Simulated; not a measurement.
# CH4BLiS (SMILES [Li][CH2]SB): functionals against CCSD(T) at one geometry

How do the functionals fare away from a minimum? The structure is a structure displaced at random from a GFN2-xTB minimum.

Program: an electronic-structure code, Gaussian basis. Level of theory: single points in def2-TZVPP. These are calculated values, not measurements.

Correlated methods freeze the cores. The outer core shell of Li, Na, Mg and K is correlated.

### Step 1. The starting structure

8 atoms, charge 0, spin multiplicity 1.

Atoms are counted from 1 here; the program's logs count them from 0.

Bond lengths: Li1–C2 1.955 Å, C2–S3 1.860 Å, C2–H5 1.294 Å, S3–B4 1.944 Å, B4–H8 1.334 Å. Angles: Li1–C2–S3 100.5°, Li1–C2–H5 126.1°, S3–C2–H5 106.2°, C2–S3–B4 99.2°, S3–B4–H8 122.3°.

Geometry (Å):

```
Li   -1.5763    0.2942    1.1174
C     0.1400    1.1575    0.7552
S     1.1478   -0.3061    0.2063
B    -0.1727   -1.1876   -0.9159
H     0.3557    2.0912   -0.1140
H     1.1430    1.6687    1.6971
H     0.2470   -2.3644   -1.7319
H    -1.4759   -0.9121   -0.8350
```

### Step 2. CCSD(T)/def2-TZVPP

The input, run/in.yaml:

```yaml
crystal:
  periodic: [false, false, false]
  atoms:
    - {symbol: Li, position_ang: [-1.576300, 0.294200, 1.117400]}
    - {symbol: C, position_ang: [0.140000, 1.157500, 0.755200]}
    - {symbol: S, position_ang: [1.147800, -0.306100, 0.206300]}
    - {symbol: B, position_ang: [-0.172700, -1.187600, -0.915900]}
    - {symbol: H, position_ang: [0.355700, 2.091200, -0.114000]}
    - {symbol: H, position_ang: [1.143000, 1.668700, 1.697100]}
    - {symbol: H, position_ang: [0.247000, -2.364400, -1.731900]}
    - {symbol: H, position_ang: [-1.475900, -0.912100, -0.835000]}
basis:
  gaussian: {orbitals: def2-TZVPP}
correlation: {method: ccsd_t}
output: {forces: true}
```

No record of the launch command was kept for these runs.

Output:

```text
Functional definition: HF
  name "HF"
  cite "Fock, Z. Phys. 61, 126 (1930) doi:10.1007/BF01340294"
  parent pbe
  exchange = exact_x
  correlation = 0
1079 factors; integrals over basis functions are off by at most 7.7e-4 eV
mean field evaluation 1: about -12780.5214 eV, gradient 2.4e1 eV
mean field evaluation 2: about -12780.6997 eV, gradient 2.4e1 eV
mean field evaluation 4: about -12782.8086 eV, gradient 3.6e0 eV
mean field evaluation 8: about -12782.8811 eV, gradient 3.1e-1 eV
mean field evaluation 16: about -12782.8822 eV, gradient 2.1e-6 eV
mean field -12782.88222999 eV, -469.7622574033 hartree, gradient 2.1e-6 eV, S^2 0.000000; 0 other end points of the search recorded, 0 dependent functions left out
7 core orbitals not correlated: weight in the atoms' cores, before any rotation towards them, 1.000 or more for the frozen orbitals, at most 0.000 for the correlated occupied ones
reference -12782.88222999 eV, -469.7622574033 hartree; 10, 10 occupied and 162, 162 virtual orbitals, 1079 factors
second order -13.95462644 eV of doubles, -0.00000000 eV of singles
cycle   1  -14.58525242 eV  change   -6.3e-1 eV  update   1.1e-1
cycle   2  -15.06867691 eV  change   -4.8e-1 eV  update   3.7e-2
cycle   3  -15.20390922 eV  change   -1.4e-1 eV  update   2.6e-2
cycle   4  -15.19606634 eV  change    7.8e-3 eV  update   1.0e-2
cycle   5  -15.19543536 eV  change    6.3e-4 eV  update   6.5e-3
cycle   6  -15.19655330 eV  change   -1.1e-3 eV  update   2.5e-3
cycle   7  -15.19605740 eV  change    5.0e-4 eV  update   1.1e-3
cycle   8  -15.19609856 eV  change   -4.1e-5 eV  update   4.5e-4
cycle   9  -15.19620883 eV  change   -1.1e-4 eV  update   2.1e-4
cycle  10  -15.19615786 eV  change    5.1e-5 eV  update   8.9e-5
cycle  11  -15.19619589 eV  change   -3.8e-5 eV  update   3.9e-5
cycle  12  -15.19621401 eV  change   -1.8e-5 eV  update   1.5e-5
cycle  13  -15.19621958 eV  change   -5.6e-6 eV  update   6.7e-6
cycle  14  -15.19622580 eV  change   -6.2e-6 eV  update   2.9e-6
perturbative correction -0.76187787 eV, -0.0279984954 hartree
the calculation of the forces begins
working
Total energy: -12798.84033366 eV, -470.3487068965 hartree
Atom 0 at    -1.576300     0.294200     1.117400 Å, force     0.100996    -0.152758    -0.118281 eV/Å
Atom 1 at     0.140000     1.157500     0.755200 Å, force     3.915442     4.059040     0.458168 eV/Å
Atom 2 at     1.147800    -0.306100     0.206300 Å, force    -2.685220    -1.133860    -2.290541 eV/Å
Atom 3 at    -0.172700    -1.187600    -0.915900 Å, force     1.301223    -1.430164     0.312730 eV/Å
Atom 4 at     0.355700     2.091200    -0.114000 Å, force    -0.581470    -2.692763     2.210471 eV/Å
Atom 5 at     1.143000     1.668700     1.697100 Å, force    -3.028219    -1.351894    -2.337620 eV/Å
Atom 6 at     0.247000    -2.364400    -1.731900 Å, force    -1.044060     2.862111     1.912334 eV/Å
Atom 7 at    -1.475900    -0.912100    -0.835000 Å, force     2.021308    -0.159712    -0.147261 eV/Å
Dipole moment:    -1.090891    -0.096279     0.395111 e Å
```

It took 1.8 min on 4 threads, shared host; peak memory 3.3 GiB.

### Step 3. PBE0-D4/def2-TZVPP

run/in.yaml: that of step 2 with these lines changed.

```diff
@@ -13,3 +13,3 @@
   gaussian: {orbitals: def2-TZVPP}
-correlation: {method: ccsd_t}
-output: {forces: true}
+hamiltonian: {xc: pbe0, dispersion: d4}
+output: {forces: true, orbitals: {seedname: orbitals}}
```

Output:

```text
Functional definition: PBE0
  name "PBE0"
  cite "Adamo & Barone, J. Chem. Phys. 110, 6158 (1999) doi:10.1063/1.478522"
  cite "Perdew, Burke & Ernzerhof, Phys. Rev. Lett. 77, 3865 (1996) doi:10.1103/PhysRevLett.77.3865"
[... 1 set-up line as earlier in the session ...]
  parameter a = 0.25
  parameter kappa = 0.804
  parameter beta = 0.06672455060314922
  exchange = (1 - a)*pbe_x(kappa = kappa, mu = beta*pi^2/3) + a*exact_x
  correlation = pbe_c(beta = beta)
1045 factors; their error is unknown
mean field evaluation 1: about -12804.0774 eV, gradient 4.6e1 eV
mean field evaluation 2: about -12791.7434 eV, gradient 7.2e1 eV
mean field evaluation 4: about -12809.6075 eV, gradient 6.2e0 eV
mean field evaluation 8: about -12809.7250 eV, gradient 1.3e-1 eV
mean field evaluation 16: about -12809.7268 eV, gradient 8.2e-5 eV
mean field -12809.72680622 eV, -470.7487773838 hartree, gradient 1.5e-5 eV, S^2 0.000000; 0 other end points of the search recorded, 0 dependent functions left out
the calculation of the forces begins
reference -12809.72684777 eV, -470.7487789109 hartree; 17, 17 occupied and 162, 162 virtual orbitals, 1045 factors
Total energy: -12809.88187213 eV, -470.7544759510 hartree
Atom 0 at    -1.576300     0.294200     1.117400 Å, force     0.238243    -0.107048    -0.140062 eV/Å
Atom 1 at     0.140000     1.157500     0.755200 Å, force     4.197022     3.876824     0.405212 eV/Å
Atom 2 at     1.147800    -0.306100     0.206300 Å, force    -3.059013    -0.906243    -2.261377 eV/Å
Atom 3 at    -0.172700    -1.187600    -0.915900 Å, force     1.457198    -1.357859     0.427750 eV/Å
Atom 4 at     0.355700     2.091200    -0.114000 Å, force    -0.611562    -2.764533     2.275202 eV/Å
Atom 5 at     1.143000     1.668700     1.697100 Å, force    -3.152037    -1.406714    -2.424847 eV/Å
Atom 6 at     0.247000    -2.364400    -1.731900 Å, force    -1.032731     2.824429     1.874815 eV/Å
Atom 7 at    -1.475900    -0.912100    -0.835000 Å, force     1.962879    -0.158857    -0.156694 eV/Å
Dipole moment:    -1.088628    -0.083022     0.381683 e Å
```

Wall time 2.1 s (4 threads, shared host); peak memory 0.37 GiB.

### Step 4. wB97M-V/def2-TZVPP

run/in.yaml: that of step 3 with these lines changed.

```diff
@@ -13,3 +13,3 @@
   gaussian: {orbitals: def2-TZVPP}
-hamiltonian: {xc: pbe0, dispersion: d4}
-output: {forces: true, orbitals: {seedname: orbitals}}
+hamiltonian: {xc: {name: wB97M-V}}
+output: {forces: true}
```

The log in run was not kept; the run's report gives a total energy of -12814.442114 eV.

Run time: 6 s. Hardware: 4 threads, shared host; peak memory 0.49 GiB.

### Step 5. r2SCAN-D4/def2-TZVPP

run/in.yaml: that of step 4 with these lines changed.

```diff
@@ -13,3 +13,3 @@
   gaussian: {orbitals: def2-TZVPP}
-hamiltonian: {xc: {name: wB97M-V}}
+hamiltonian: {xc: r2scan, dispersion: d4}
 output: {forces: true}
```

The log in run was not kept; the run's report gives a total energy of -12814.515791 eV.

Run time: 2.8 s. Hardware: 4 threads, shared host; peak memory 0.21 GiB.

### Step 6. PBE-D4/def2-TZVPP

run/in.yaml: that of step 5 with these lines changed.

```diff
@@ -13,3 +13,3 @@
   gaussian: {orbitals: def2-TZVPP}
-hamiltonian: {xc: r2scan, dispersion: d4}
+hamiltonian: {xc: pbe, dispersion: d4}
 output: {forces: true}
```

Output:

```text
Functional definition: PBE
  name "PBE"
[... 4 set-up lines as earlier in the session ...]
  exchange = pbe_x(kappa = kappa, mu = beta*pi^2/3)
[... 1 set-up line as earlier in the session ...]
1014 factors; their error is unknown
mean field evaluation 1: about -12798.5257 eV, gradient 6.3e1 eV
mean field evaluation 2: about -12745.5162 eV, gradient 1.1e2 eV
mean field evaluation 4: about -12805.0458 eV, gradient 3.4e1 eV
mean field evaluation 8: about -12808.7180 eV, gradient 4.1e-1 eV
mean field evaluation 16: about -12808.7028 eV, gradient 9.3e-4 eV
mean field -12808.70278181 eV, -470.7111451810 hartree, gradient 1.1e-5 eV, S^2 0.000000; 0 other end points of the search recorded, 0 dependent functions left out
the calculation of the forces begins
reference -12808.70283882 eV, -470.7111472761 hartree; 17, 17 occupied and 162, 162 virtual orbitals, 1014 factors
Total energy: -12808.88764442 eV, -470.7179387564 hartree
Atom 0 at    -1.576300     0.294200     1.117400 Å, force     0.190386    -0.156493    -0.164290 eV/Å
Atom 1 at     0.140000     1.157500     0.755200 Å, force     3.850431     3.725348     0.471782 eV/Å
Atom 2 at     1.147800    -0.306100     0.206300 Å, force    -2.727538    -0.923897    -2.125278 eV/Å
Atom 3 at    -0.172700    -1.187600    -0.915900 Å, force     1.333073    -1.348149     0.341216 eV/Å
Atom 4 at     0.355700     2.091200    -0.114000 Å, force    -0.556191    -2.531260     2.083512 eV/Å
Atom 5 at     1.143000     1.668700     1.697100 Å, force    -2.904753    -1.275445    -2.228336 eV/Å
Atom 6 at     0.247000    -2.364400    -1.731900 Å, force    -0.952340     2.621398     1.751029 eV/Å
Atom 7 at    -1.475900    -0.912100    -0.835000 Å, force     1.766933    -0.111501    -0.129636 eV/Å
Dipole moment:    -1.030266    -0.044212     0.416294 e Å
```

Wall time 1.4 s (4 threads, shared host); peak memory 0.19 GiB.

### Step 7. SPW92/def2-TZVPP

run/in.yaml: that of step 6 with these lines changed.

```diff
@@ -13,3 +13,3 @@
   gaussian: {orbitals: def2-TZVPP}
-hamiltonian: {xc: pbe, dispersion: d4}
+hamiltonian: {xc: lda}
 output: {forces: true}
```

Output:

```text
Functional definition: SPW92
  name "SPW92"
  cite "Dirac, Proc. Camb. Phil. Soc. 26, 376 (1930) doi:10.1017/S0305004100016108"
  cite "Slater, Phys. Rev. 81, 385 (1951) doi:10.1103/PhysRev.81.385"
  cite "Perdew & Wang, Phys. Rev. B 45, 13244 (1992) doi:10.1103/PhysRevB.45.13244"
  exchange = slater_x
  correlation = pw_c
1014 factors; their error is unknown
mean field evaluation 1: about -12746.2810 eV, gradient 6.5e1 eV
mean field evaluation 2: about -12690.9892 eV, gradient 1.1e2 eV
mean field evaluation 4: about -12753.6170 eV, gradient 3.4e1 eV
mean field evaluation 8: about -12757.3020 eV, gradient 4.8e-1 eV
mean field evaluation 16: about -12757.2883 eV, gradient 8.4e-4 eV
mean field -12757.28828442 eV, -468.8216972520 hartree, gradient 2.5e-5 eV, S^2 0.000000; 0 other end points of the search recorded, 0 dependent functions left out
the calculation of the forces begins
reference -12757.28833818 eV, -468.8216992275 hartree; 17, 17 occupied and 162, 162 virtual orbitals, 1014 factors
Total energy: -12757.28833818 eV, -468.8216992275 hartree
Atom 0 at    -1.576300     0.294200     1.117400 Å, force     0.321054    -0.135308    -0.218583 eV/Å
Atom 1 at     0.140000     1.157500     0.755200 Å, force     4.085903     3.361739     0.403691 eV/Å
Atom 2 at     1.147800    -0.306100     0.206300 Å, force    -3.201300    -0.691299    -2.143107 eV/Å
Atom 3 at    -0.172700    -1.187600    -0.915900 Å, force     1.511118    -1.256822     0.466888 eV/Å
Atom 4 at     0.355700     2.091200    -0.114000 Å, force    -0.565689    -2.554696     2.099876 eV/Å
Atom 5 at     1.143000     1.668700     1.697100 Å, force    -2.982565    -1.323927    -2.312086 eV/Å
Atom 6 at     0.247000    -2.364400    -1.731900 Å, force    -0.954637     2.687039     1.807303 eV/Å
Atom 7 at    -1.475900    -0.912100    -0.835000 Å, force     1.786117    -0.086726    -0.103983 eV/Å
Dipole moment:    -1.009168    -0.024707     0.418324 e Å
```

It took 0.9 s on 4 threads, shared host; peak memory 0.18 GiB.

### Step 8. BLYP-D4/def2-TZVPP

run/in.yaml: that of step 7 with these lines changed.

```diff
@@ -13,3 +13,3 @@
   gaussian: {orbitals: def2-TZVPP}
-hamiltonian: {xc: lda}
+hamiltonian: {xc: {name: BLYP}, dispersion: d4}
 output: {forces: true}
```

The log in run was not kept; the run's report gives a total energy of -12816.035887 eV.

Run time: 1.4 s. Hardware: 4 threads, shared host; peak memory 0.18 GiB.

### Step 9. Comparison

```
   method  RMS force component (eV/Å)  RMS error against CCSD(T) (eV/Å)  angle to CCSD(T) forces (°)  dipole (D)
  CCSD(T)                       1.996                         reference                    reference        5.59
  PBE0-D4                       2.039                             0.131                          3.5        5.56
  wB97M-V                       2.088                             0.117                          2.0        5.56
r2SCAN-D4                       1.999                             0.070                          2.0        5.62
   PBE-D4                       1.889                             0.136                          2.4        5.34
    SPW92                       1.932                             0.233                          6.5        5.25
  BLYP-D4                       1.846                             0.161                          1.7        5.34
```

Energy less the free neutral atoms in their ground states at the same level (atoms from separate runs):

Differences are taken before rounding.

```
      method                    rung  energy less atoms (kJ/mol)  from CCSD(T) (kJ/mol)
       SPW92                     LDA                     -2693.9                 -447.2
      PBE-D4                     GGA                     -2397.4                 -150.7
     BLYP-D4                     GGA                     -2346.6                  -99.8
   r2SCAN-D4                meta-GGA                     -2342.4                  -95.6
     PBE0-D4                  hybrid                     -2325.9                  -79.1
     wB97M-V  range-separated hybrid                     -2328.4                  -81.6
Hartree-Fock            wavefunction                     -1584.6                 +662.2
         MP2            wavefunction                     -2256.1                   -9.3
        CCSD            wavefunction                     -2194.5                  +52.2
     CCSD(T)            wavefunction                     -2246.7                      0
```

What each level took, beside its miss in the forces (shared host):

```
   method     time  RMS force error (eV/Å)
  CCSD(T)  1.8 min                       0
  PBE0-D4    2.1 s                   0.131
  wB97M-V      6 s                   0.117
r2SCAN-D4    2.8 s                   0.070
   PBE-D4    1.4 s                   0.136
    SPW92    0.9 s                   0.233
  BLYP-D4    1.4 s                   0.161
```

### Step 10. What came out

| quantity | value |
| --- | --- |
| energy less free atoms, CCSD(T)/def2-TZVPP | -2246.7 kJ/mol |
| RMS force component | 1.846 to 2.088 eV/Å over the methods |
| RMS force error | PBE0-D4 0.131, wB97M-V 0.117, r2SCAN-D4 0.070, PBE-D4 0.136, SPW92 0.233, BLYP-D4 0.161 eV/Å |
| HOMO and LUMO, PBE0-D4 | -5.82 and -1.61 eV |
| T1 diagnostic | 0.022 |

Against CCSD(T) the functionals' energies less atoms differ by -447.2 to -79.1 kJ/mol, PBE-D4 by -150.7 kJ/mol. A larger basis would deepen the CCSD(T) value, while the functionals are nearly converged already, so the order here is not reliable. The forces of r2SCAN-D4 come nearest to CCSD(T), those of SPW92 are farthest. Frozen-core CCSD(T) forces in triple zeta carry basis errors of their own, and this is one geometry, so small gaps rank nothing.
